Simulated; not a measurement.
# Al2BC3: a trial structure relaxed

Aim: relax a trial structure of Al2BC3 and see where it ends.

Computed with an electronic-structure code (DFT PBE, scalar-relativistic, plane waves, PAW, unless a step's input says otherwise).

### 1 The system as given

It takes space group P6/mmm (No. 191, hexagonal). The conventional cell has a = 4.777 Å, b = 4.777 Å, c = 3.923 Å, α = 90.00°, β = 90.00°, γ = 120.00°. Al (site symmetry -6m2) has 6 C at 2.40 Å and 3 Al at 2.76 Å and 3 B at 2.76 Å in its first shell of neighbours. Around B (site symmetry 6/mmm) lie 6 Al at 2.76 Å. Around C (site symmetry mmm) lie 4 C at 2.39 Å and 4 Al at 2.40 Å.

Coordinates:

```cif
data_structure
_symmetry_space_group_name_H-M 'P6/mmm'
_symmetry_Int_Tables_number 191
_cell_length_a 4.7772
_cell_length_b 4.7772
_cell_length_c 3.9228
_cell_angle_alpha 90.000
_cell_angle_beta 90.000
_cell_angle_gamma 120.000
_cell_volume 77.53
loop_
_atom_site_label
_atom_site_type_symbol
_atom_site_symmetry_multiplicity
_atom_site_Wyckoff_symbol
_atom_site_fract_x
_atom_site_fract_y
_atom_site_fract_z
_atom_site_occupancy
Al1 Al 2 c 0.33333 0.66667 0.00000 1
B1 B 1 a 0.00000 0.00000 0.00000 1
C1 C 3 g 0.50000 0.00000 0.50000 1
```

A structure generator made this guess: species swapped into a database cell of SrAg3Pd2 (P6/mmm, No. 191), with B on the Sr sites, C on the Ag sites and Al on the Pd sites. The dimensions are guesses.

### 2 The guess as it stands, on a coarse mesh

input.yaml

```yaml
crystal:
  lattice:
    - [4.77720601, 0.0, 0.0]
    - [-2.38860301, 4.13718177, 0.0]
    - [0.0, 0.0, 3.92275405]
  atoms:
    - { symbol: Al, position: [0.33333333, 0.66666667, 0.0] }
    - { symbol: Al, position: [0.66666667, 0.33333333, 0.0] }
    - { symbol: B, position: [0.0, 0.0, 0.0] }
    - { symbol: C, position: [0.5, 0.0, 0.5] }
    - { symbol: C, position: [0.0, 0.5, 0.5] }
    - { symbol: C, position: [0.5, 0.5, 0.5] }
basis:
  ecutwfc: 420
kpoints:
  mp_grid: { grid: [6, 6, 4] }
hamiltonian:
  xc: pbe
scf:
  occupations: { method: gaussian, width: 0.1 }
  lower_state_search: "off"
output:
  forces: true
  stress: true
  eigenvalues: true
```

Launch:

```console
> dft run input.yaml --threads 1 --pin off --max-ram 2560MiB --backend cpu --events-out ev --progress --plain --runs-dir out
```

Output (excerpt; [...] marks lines left out):

```text
[...]
SCF converged after 6 iterations
Free energy (F): -1969.798724 eV
[...]
E sigma→0 (E₀):  -1969.783904 eV
Entropy (-TS):   -0.029641 eV (-4.940 meV/atom)
Fermi energy:    6.109536 eV
[...]
--- Forces (eV/Å), atoms counted from 1 ---
  atom   1  Al    -0.00000000     0.00000000     0.00000000
  atom   2  Al     0.00000000    -0.00000000     0.00000000
  atom   3  B      0.00000000     0.00000000     0.00000000
  atom   4  C      0.00000000     0.00000000     0.00000000
  atom   5  C      0.00000000     0.00000000     0.00000000
  atom   6  C      0.00000000     0.00000000     0.00000000
[...]
--- Stress (GPa, compression-positive) ---
      -15.000115       0.000000       0.000000
        0.000000     -15.000115       0.000000
        0.000000       0.000000     -40.784623
  P = ⅓ Tr σ = -23.5950 GPa (-235.950 kbar)
--- Band table (eV; the first three rows and the last of 21) ---
  k-point 0: bands = ["-7.4072", "-1.9485", "-1.9485", "-0.1788", "0.3405", "1.4729", "2.2961", "2.2961", "5.6210", "5.6414", "5.6414", "7.3898", "7.3898", "8.7953", "8.8443", "8.8443", "9.9443"]
[...]
```

It took 4.2 s on 1 thread of Intel Xeon at 2.50GHz (Skylake/Cascade Lake), shared host; peak memory 0.34 GiB.

The probe gives pressure -23.6 GPa, largest force 0.00 eV/Å, gap on this mesh none (metal). A cheap, loose relaxation comes first.

### 3 Spin check on a coarse mesh

Changes to input.yaml since step 2:

```diff
@@ -9,5 +9,5 @@
     - { symbol: B, position: [0.0, 0.0, 0.0] }
-    - { symbol: C, position: [0.5, 0.0, 0.5] }
-    - { symbol: C, position: [0.0, 0.5, 0.5] }
-    - { symbol: C, position: [0.5, 0.5, 0.5] }
+    - { symbol: C, position: [0.5, 0.0, 0.5], spin: 1.0 }
+    - { symbol: C, position: [0.0, 0.5, 0.5], spin: 1.0 }
+    - { symbol: C, position: [0.5, 0.5, 0.5], spin: 1.0 }
 basis:
@@ -25 +25,4 @@
   eigenvalues: true
+  populations: true
+magnetization:
+  spin_polarized: true
```

Launch:

```console
> dft run input.yaml --threads 1 --pin off --max-ram 2560MiB --backend cpu --events-out ev --progress --plain --runs-dir out
```

Output (excerpt; [...] marks lines left out):

```text
[...]
SCF converged after 20 iterations
Magnetization: 0.0000 μB (10.5000 up, 10.5000 down)
Absolute magnetization: 0.0000 μB (∫|ρ↑−ρ↓|, with the PAW one-centre terms)
Spin contamination: 0.0000 ħ² per cell (⟨S²⟩ above its minimum at these occupations)
[...]
--- Löwdin populations: 6 sites ---
  site symbol       q [e]    m [muB]
     0     Al      2.2815    -0.0000
     1     Al      2.2815    -0.0000
     2      B      3.0870     0.0000
     3      C      4.3828     0.0000
     4      C      4.3828     0.0000
     5      C      4.3828     0.0000
  spilling = 0.009612 (of n_electrons = 21.000000)
```

Run time: 18 s. Hardware: 1 thread of Intel Xeon at 2.50GHz (Skylake/Cascade Lake), shared host; peak memory 0.37 GiB.

By site:

| atom | Löwdin electrons |
| --- | --- |
| Al1 | 2.28 |
| Al2 | 2.28 |
| B3 | 3.09 |
| C4 | 4.38 |
| C5 | 4.38 |
| C6 | 4.38 |

The Löwdin counts miss 0.20 of the 21 electrons, which the atomic orbitals do not span, so they are no charges.

The same cell is solved with trial moments on C. The largest site moment that stays is 0.00 μB and the cell's total 0.00 μB. The workflow keeps spin only above 0.25 μB on a site, so the next run goes without spin.

[end of part 1 of 3]
